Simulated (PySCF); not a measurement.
# C5H14OSi: geometry, NMR shifts, electronic excitations and core binding energies

Wanted: the NMR shifts, electronic excitations and core binding energies of C5H14OSi (`CCO[Si](C)(C)C`), by calculation.

Computed with PySCF 2.14.0, with density-fitted response routines of our own, on a single molecule in the gas phase. Atoms count from 0, in the outputs and in this text.

**Experimental background.**

T. M. Alam, M. Henry, Phys. Chem. Chem. Phys. (a906445a), supplement reports: ²⁹Si shift of Si3 in neat against TMS (internal) (neat liquid) 14.66 ppm.

From Motozaki, Otsuka, Endo, Chong, Polym. J. 2004, 36, 600, for the gas: Si2p binding energy of Si3 106.29 eV.

The runs below are set against these values where they give the same quantity.

### Step 1. The starting structure

21 atoms, charge 0, multiplicity 1; geometry from: GFN2-xTB.

Bonds of the start (Å): C0–C1 1.52, C1–O2 1.40, O2–Si3 1.63, Si3–C4 1.90, Si3–C5 1.91, Si3–C6 1.91, C0–H7 1.09, C0–H8 1.09, C0–H9 1.09, C1–H10 1.10, C1–H11 1.10, C4–H12 1.08, C4–H13 1.08, C4–H14 1.08, C5–H15 1.09, C5–H16 1.09, C5–H17 1.09, C6–H18 1.09, C6–H19 1.09, C6–H20 1.08.

### Step 2. Relaxing the molecule at PBE0-D3(BJ)/def2-SVP

What the job is given:

```
{"job": {"xc": "PBE0", "basis": "def2-SVP", "d3": "d3bj", "grid": 1, "kind": "geom"}, "charge": 0, "multiplicity": 1}
C      3.037408    -0.151763     0.837202
C      1.803869    -0.482325     0.010424
O      0.720191     0.283219     0.463008
Si    -0.853277     0.195207     0.031843
C     -1.637609     1.536243     1.118895
C     -1.094986     0.561164    -1.828108
C     -1.572586    -1.536225     0.397978
H      2.856204    -0.389609     1.881866
H      3.889618    -0.725413     0.483064
H      3.262176     0.908503     0.758163
H      1.986572    -0.260572    -1.048373
H      1.565549    -1.549493     0.097243
H     -1.170240     2.500863     0.952829
H     -1.540919     1.301794     2.173409
H     -2.694565     1.636806     0.897843
H     -0.693251    -0.238060    -2.446153
H     -2.143200     0.672471    -2.086163
H     -0.590004     1.479960    -2.114071
H     -1.152565    -2.290473    -0.262815
H     -1.355304    -1.839973     1.418525
H     -2.649811    -1.561501     0.272329
```

The program printed:

```text
step   0  E = -563.01890927  max force = 0.031283
step   1  E = -563.02350119  max force = 0.003092
step   2  E = -563.02369178  max force = 0.001022
step   3  E = -563.02372377  max force = 0.000512
step   4  E = -563.02373992  max force = 0.000453
step   5  E = -563.02377279  max force = 0.000889
step   6  E = -563.02379538  max force = 0.000959
step   7  E = -563.02381369  max force = 0.000688
step   8  E = -563.02382149  max force = 0.000363
optimisation converged
```

Run time: 1.7 min. Hardware: 1 thread, shared host.

Step by step:

| step | energy from step 0 (eV) | largest force component (eV/Å) |
| --- | --- | --- |
| 0 | 0.0000 | 1.6086 |
| 1 | -0.1250 | 0.1590 |
| 2 | -0.1301 | 0.0526 |
| 3 | -0.1310 | 0.0263 |
| 4 | -0.1314 | 0.0233 |
| 5 | -0.1323 | 0.0457 |
| 6 | -0.1330 | 0.0493 |
| 7 | -0.1335 | 0.0354 |
| 8 | -0.1337 | 0.0187 |

Close pairs (by a distance rule), those that changed most:

| bond | before (Å) | after (Å) | change (Å) |
| --- | --- | --- | --- |
| O2–Si3 | 1.634 | 1.680 | +0.046 |
| Si3–C5 | 1.911 | 1.878 | -0.033 |
| Si3–C6 | 1.910 | 1.878 | -0.032 |
| Si3–C4 | 1.896 | 1.867 | -0.029 |
| C6–H20 | 1.085 | 1.102 | +0.017 |
| C4–H14 | 1.084 | 1.101 | +0.017 |
| C5–H16 | 1.085 | 1.102 | +0.017 |
| C4–H13 | 1.085 | 1.101 | +0.016 |

The next job starts from the end point, and lists it.

| at the end point | value |
| --- | --- |
| point group (found at 0.08 Å tolerance) | C1 |
| rotational constants (GHz, main isotopes) | 2.912, 1.209, 1.191 |
| dipole moment (D) | 1.02 |

### Step 3. Nuclear shieldings: PBE0/pcSseg-1

What the job is given:

```
{"job": {"kind": "nmr", "xc": "PBE0", "basis": "pcSseg-1"}, "charge": 0, "multiplicity": 1}
C      3.058462    -0.174503     0.757059
C      1.768046    -0.489333     0.035206
O      0.737736     0.315400     0.542582
Si    -0.869834     0.216473     0.065559
C     -1.754562     1.517229     1.071386
C     -1.009102     0.571446    -1.773033
C     -1.539588    -1.497589     0.440012
H      2.948266    -0.361352     1.835740
H      3.884980    -0.793719     0.376319
H      3.322970     0.884915     0.622057
H      1.896977    -0.319346    -1.052538
H      1.524954    -1.564013     0.157589
H     -1.332340     2.514603     0.873856
H     -1.650149     1.313292     2.148224
H     -2.828829     1.545789     0.830568
H     -0.478442    -0.182818    -2.375550
H     -2.063300     0.568509    -2.093846
H     -0.584548     1.558537    -2.014938
H     -1.025567    -2.276052    -0.145808
H     -1.420378    -1.741229     1.507424
H     -2.612822    -1.557074     0.196942
```

With the program's defaults for keys left out, this is: GIAO PBE0/pcSseg-1 NMR shielding, non-relativistic, gas phase.

The program printed:

```text
coarse grid: 16824 points
cycle   1  E = -563.0678139265  dE =  3.650e-01  |g| = 8.026e-01  |ddm| = 3.833e+00
cycle   2  E = -562.9479492147  dE =  1.199e-01  |g| = 1.132e+00  |ddm| = 1.779e+00
cycle   3  E = -563.1996446528  dE = -2.517e-01  |g| = 1.610e-01  |ddm| = 1.244e+00
cycle   4  E = -563.2047532372  dE = -5.109e-03  |g| = 2.892e-02  |ddm| = 1.382e-01
cycle   5  E = -563.2049484219  dE = -1.952e-04  |g| = 3.523e-03  |ddm| = 2.457e-02
cycle   6  E = -563.2049508437  dE = -2.422e-06  |g| = 7.856e-04  |ddm| = 4.303e-03
final grid: 154384 points
cycle   7  E = -563.2563368541  dE = -2.703e-05  |g| = 1.178e-02  |ddm| = 2.346e-02
cycle   8  E = -563.2563130464  dE =  2.381e-05  |g| = 1.635e-02  |ddm| = 1.889e-02
cycle   9  E = -563.2563659005  dE = -5.285e-05  |g| = 1.870e-03  |ddm| = 1.180e-02
cycle  10  E = -563.2563666145  dE = -7.140e-07  |g| = 1.162e-04  |ddm| = 1.725e-03
cycle  11  E = -563.2563666168  dE = -2.301e-09  |g| = 3.546e-05  |ddm| = 1.272e-04
cycle  12  E = -563.2563666170  dE = -2.215e-10  |g| = 1.204e-05  |ddm| = 4.903e-05
converged SCF energy = -563.2563666170

GIAO shielding tensors (ppm)
atom      isotropic    diamagn.    paramagn.     s11        s22        s33       span
  0 C      163.947     245.955     -82.008    146.656    161.227    183.959     37.303
  1 C      124.938     245.049    -120.111     99.132    110.038    165.644     66.512
  2 O      278.676     402.375    -123.699    246.175    278.638    311.216     65.041
  3 Si     331.062     882.792    -551.730    309.169    322.034    361.982     52.813
  4 C      184.447     256.500     -72.053    176.653    184.922    191.766     15.113
  5 C      186.265     257.615     -71.350    178.751    185.536    194.508     15.756
  6 C      186.479     257.472     -70.993    178.413    185.708    195.317     16.904
  7 H       29.887      29.086       0.801     26.030     28.451     35.180      9.150
  8 H       30.360      27.123       3.236     26.376     27.383     37.320     10.944
  9 H       29.858      29.056       0.803     26.025     28.322     35.227      9.202
 10 H       27.728      32.432      -4.704     21.876     29.040     32.267     10.391
 11 H       27.753      32.512      -4.759     21.917     29.189     32.152     10.235
 12 H       30.992      31.736      -0.744     26.850     28.614     37.512     10.662
 13 H       30.994      31.607      -0.613     26.855     28.630     37.496     10.641
 14 H       31.511      30.224       1.286     27.449     28.812     38.270     10.821
 15 H       30.913      33.258      -2.345     26.673     29.229     36.836     10.163
 16 H       31.476      30.946       0.530     27.546     28.769     38.114     10.568
 17 H       31.210      32.375      -1.166     27.304     28.346     37.979     10.675
 18 H       30.887      33.141      -2.254     26.640     29.194     36.826     10.186
 19 H       31.231      32.166      -0.934     27.318     28.359     38.017     10.699
 20 H       31.483      30.835       0.648     27.553     28.785     38.111     10.557
```

It took 24 s on 1 thread, shared host.

Shifts follow as δ = σ(reference) − σ, with reference shieldings (ppm) from runs at the same level and on the same kind of geometry: ¹H TMS 31.27, ¹³C TMS 184.4, ²⁹Si TMS 352.0, ¹⁷O H2O 334.6. The references are single molecules in the gas phase, so shifts against H2O, NH3, PH3, H3PO4 or CFCl3 are not on the usual liquid scales and can be off by tens of ppm. Atoms listed in one row are averaged.

| atoms | environment | σ (ppm) | δ (ppm) | δ scaled to CDCl3 | measured |
| --- | --- | --- | --- | --- | --- |
| C1 | sp3 CH2 bonded to O | 124.9 | 59.5 | 57.2 | – |
| C0 | methyl carbon | 163.9 | 20.5 | 19.4 | – |
| C4, C5, C6 | methyl carbon bonded to Si | 185.7 | -1.3 | -1.8 | – |
| H10, H11 | hydrogen on an sp3 CH2 bonded to O | 27.74 | 3.53 | 3.56 | – |
| H7, H8, H9 | hydrogen on a methyl carbon | 30.04 | 1.23 | 1.38 | – |
| H12, H13, H14, H15, H16 and 4 more | hydrogen on a methyl carbon bonded to Si | 31.19 | 0.08 | 0.29 | – |
| O2 | oxygen bonded to C, Si | 278.7 | 55.9 | – | – |
| Si3 | silicon bonded to 3 C, O | 331.1 | 20.9 | – | 14.7 |

The scaled column applies a straight-line fit of computed shieldings to shifts measured in CDCl3 (root-mean-square error 0.21 ppm for H, 2.0 ppm for C).

Sources of the measured values: liquid, neat; T. M. Alam, M. Henry, Phys. Chem. Chem. Phys. (a906445a), supplement, against TMS (internal).

The run also stored atomic charges by several schemes (e):

| atoms | Mulliken | IAO | Hirshfeld | ESP fit |
| --- | --- | --- | --- | --- |
| C0 | -0.28 | -0.41 | -0.12 | -0.42 |
| C1 | 0.01 | -0.03 | 0.01 | 0.43 |
| O2 | -0.65 | -0.64 | -0.23 | -0.62 |
| Si3 | 1.06 | 1.29 | 0.45 | 1.15 |
| C4, C5, C6 | -0.64 | -0.74 | -0.22 | -0.75 |

Mayer bond orders: C0–C1 1.07, C1–O2 0.91, O2–Si3 0.94, Si3–C4 0.97, Si3–C5 0.95, Si3–C6 0.95.

### Step 4. Excited states and response: wB97X-D/def2-SVPD

Same as in step 3 but for these lines:

```diff
@@ -1,2 +1,2 @@
-{"job": {"kind": "nmr", "xc": "PBE0", "basis": "pcSseg-1"}, "charge": 0, "multiplicity": 1}
+{"job": {"kind": "uv", "xc": "wB97X-D", "basis": "def2-SVPD", "ip": true}, "charge": 0, "multiplicity": 1}
 C      3.058462    -0.174503     0.757059
```

Level: TDDFT wB97X-D/def2-SVPD, vertical, gas phase, core orbitals frozen in the response.

The program printed:

```text
coarse grid: 16824 points
cycle   1  E = -563.1974282078  dE =  4.896e-01  |g| = 7.033e-01  |ddm| = 6.162e+00
cycle   2  E = -563.1768713043  dE =  2.056e-02  |g| = 8.197e-01  |ddm| = 1.650e+00
cycle   3  E = -563.2995153036  dE = -1.226e-01  |g| = 8.162e-02  |ddm| = 8.253e-01
cycle   4  E = -563.3008703966  dE = -1.355e-03  |g| = 2.752e-02  |ddm| = 1.561e-01
cycle   5  E = -563.3010684403  dE = -1.980e-04  |g| = 2.570e-03  |ddm| = 5.765e-02
cycle   6  E = -563.3010706398  dE = -2.200e-06  |g| = 6.675e-04  |ddm| = 1.205e-02
final grid: 154384 points
cycle   7  E = -563.3873375093  dE = -1.090e-04  |g| = 3.327e-03  |ddm| = 1.583e-01
cycle   8  E = -563.3873404672  dE = -2.958e-06  |g| = 1.889e-03  |ddm| = 2.598e-02
cycle   9  E = -563.3873412355  dE = -7.683e-07  |g| = 6.857e-04  |ddm| = 4.449e-03
cycle  10  E = -563.3873413345  dE = -9.898e-08  |g| = 3.141e-04  |ddm| = 1.960e-03
cycle  11  E = -563.3873413535  dE = -1.903e-08  |g| = 4.617e-05  |ddm| = 5.820e-04
cycle  12  E = -563.3873413543  dE = -7.556e-10  |g| = 1.089e-05  |ddm| = 1.599e-04
converged SCF energy = -563.3873413543

Static polarisability (au): isotropic 91.051, principal 87.498 88.125 97.531

Singlet excitations
state   eV       nm        f      main configurations
  1   7.5741    163.7   0.01017   H->L 0.84
  2   8.1730    151.7   0.04043   H-1->L 0.78, H->L+3 0.12
  3   8.3455    148.6   0.05319   H->L+1 0.41, H-2->L 0.28, H->L+5 0.10
  4   8.4472    146.8   0.01042   H->L+2 0.42, H->L+1 0.21, H->L+5 0.13
  5   8.6047    144.1   0.02419   H->L+3 0.71, H-1->L 0.10
  6   8.6685    143.0   0.00132   H->L+5 0.28, H->L+2 0.27, H->L+6 0.11
  7   8.7533    141.6   0.09782   H-3->L 0.45, H-1->L+1 0.35, H-1->L+5 0.09
  8   9.0362    137.2   0.04084   H-2->L 0.38, H->L+1 0.19, H-1->L+3 0.12
  9   9.1090    136.1   0.00409   H-1->L+2 0.49, H-1->L+5 0.21
 10   9.2616    133.9   0.00640   H-1->L+3 0.66

Triplet excitations (Tamm-Dancoff, eV): 7.4896 8.0283 8.1597 8.2472
Vertical ionisation energy (delta-SCF) = 9.5497 eV
```

It took 3.1 min on 1 thread, shared host.

Frontier orbitals and where they lie:

| orbital | eV | atoms |
| --- | --- | --- |
| HOMO−3 | -10.81 | O2 23 %, C4 21 %, Si3 13 % |
| HOMO−2 | -10.71 | C6 18 %, C5 16 %, Si3 14 % |
| HOMO−1 | -10.02 | O2 31 %, C4 16 %, Si3 13 % |
| HOMO | -9.43 | O2 45 %, C1 10 %, C5 10 % |
| LUMO | 2.11 | Si3 17 %, C6 10 %, C5 9 % |
| LUMO+1 | 2.80 | C0 22 %, C1 12 %, H8 12 % |
| LUMO+2 | 3.01 | O2 12 %, C0 9 %, C4 8 % |

With each of the 10 states as a Gaussian band of 0.4 eV half-width at 1/e, the curve within the window shown has maxima at 144 nm (ε 7,400) L/(mol cm). Beyond the last state computed it falls off for lack of states. The curve at chosen wavelengths:

| nm | ε (L/mol/cm) |
| --- | --- |
| 130 | 559 |
| 132 | 1259 |
| 134 | 2355 |
| 136 | 3760 |
| 138 | 5236 |
| 140 | 6464 |
| 142 | 7196 |
| 143 | 7348 |
| 145 | 7266 |
| 147 | 6789 |
| 149 | 6035 |
| 151 | 5086 |
| 153 | 4033 |
| 155 | 3002 |
| 157 | 2119 |
| 159 | 1458 |
| 161 | 1017 |
| 163 | 743 |
| 165 | 566 |
| 166 | 498 |
| 168 | 382 |
| 170 | 282 |
| 172 | 197 |
| 174 | 129 |
| 176 | 79 |
| 178 | 45 |

Ground-state properties from the same run:

| property | computed |
| --- | --- |
| dipole moment (D) | 1.03 |
| polarisability (Å³) | 13.49 |
| HOMO–LUMO gap (eV) | 11.55 |
| −ε(HOMO) (eV) | 9.43 |

### Step 5. Shielding tensors: B3LYP/pcSseg-1

Same as in step 4 but for these lines:

```diff
@@ -1,2 +1,2 @@
-{"job": {"kind": "uv", "xc": "wB97X-D", "basis": "def2-SVPD", "ip": true}, "charge": 0, "multiplicity": 1}
+{"job": {"kind": "nmr", "xc": "B3LYP", "basis": "pcSseg-1", "pop": false}, "charge": 0, "multiplicity": 1}
 C      3.058462    -0.174503     0.757059
```

Level: GIAO B3LYP/pcSseg-1 NMR shielding, non-relativistic, gas phase.

The program printed:

```text
coarse grid: 16824 points
cycle   1  E = -563.5058887126  dE =  3.580e-01  |g| = 9.106e-01  |ddm| = 3.864e+00
cycle   2  E = -563.2921480849  dE =  2.137e-01  |g| = 1.381e+00  |ddm| = 2.211e+00
cycle   3  E = -563.6721209387  dE = -3.800e-01  |g| = 2.094e-01  |ddm| = 1.644e+00
cycle   4  E = -563.6807589093  dE = -8.638e-03  |g| = 3.677e-02  |ddm| = 1.830e-01
cycle   5  E = -563.6810729539  dE = -3.140e-04  |g| = 5.216e-03  |ddm| = 3.058e-02
cycle   6  E = -563.6810790233  dE = -6.069e-06  |g| = 1.371e-03  |ddm| = 7.519e-03
final grid: 154384 points
cycle   7  E = -563.7433956837  dE = -3.146e-05  |g| = 8.110e-03  |ddm| = 2.170e-02
cycle   8  E = -563.7433854816  dE =  1.020e-05  |g| = 1.069e-02  |ddm| = 1.387e-02
cycle   9  E = -563.7434108993  dE = -2.542e-05  |g| = 1.418e-03  |ddm| = 7.907e-03
cycle  10  E = -563.7434112723  dE = -3.729e-07  |g| = 1.805e-04  |ddm| = 1.435e-03
cycle  11  E = -563.7434112777  dE = -5.428e-09  |g| = 5.313e-05  |ddm| = 1.732e-04
cycle  12  E = -563.7434112782  dE = -5.496e-10  |g| = 1.071e-05  |ddm| = 6.685e-05
converged SCF energy = -563.7434112782

GIAO shielding tensors (ppm)
atom      isotropic    diamagn.    paramagn.     s11        s22        s33       span
  0 C      158.035     244.948     -86.912    140.441    154.800    178.865     38.424
  1 C      118.307     244.452    -126.145     92.527    103.416    158.977     66.451
  2 O      271.775     403.142    -131.368    240.443    270.297    304.584     64.141
  3 Si     320.162     882.815    -562.653    299.418    311.956    349.112     49.694
  4 C      179.427     254.876     -75.449    171.643    179.561    187.076     15.433
  5 C      181.393     256.181     -74.788    173.646    180.649    189.883     16.237
  6 C      181.609     256.027     -74.417    173.298    180.828    190.702     17.403
  7 H       29.993      29.291       0.702     26.345     28.626     35.007      8.662
  8 H       30.436      27.083       3.353     26.643     27.600     37.066     10.423
  9 H       29.964      29.258       0.706     26.340     28.498     35.054      8.714
 10 H       27.790      32.572      -4.782     22.083     29.023     32.264     10.181
 11 H       27.815      32.651      -4.835     22.126     29.156     32.164     10.038
 12 H       31.131      31.796      -0.665     27.197     28.868     37.327     10.131
 13 H       31.132      31.662      -0.529     27.202     28.884     37.312     10.110
 14 H       31.628      30.220       1.408     27.771     29.046     38.067     10.296
 15 H       31.033      33.390      -2.357     26.977     29.454     36.669      9.691
 16 H       31.592      30.955       0.636     27.862     29.019     37.894     10.032
 17 H       31.343      32.468      -1.125     27.636     28.599     37.793     10.157
 18 H       31.006      33.272      -2.266     26.942     29.420     36.657      9.715
 19 H       31.365      32.253      -0.888     27.651     28.615     37.830     10.179
 20 H       31.599      30.845       0.754     27.870     29.037     37.891     10.021
```

It took 23 s on 1 thread, shared host.

Key values: δ C1 60.9, C0 21.2, C4 -1.6, O2 62.3, H10 3.58, H7 1.25 ppm (means over like atoms).

[end of part 1 of 2]
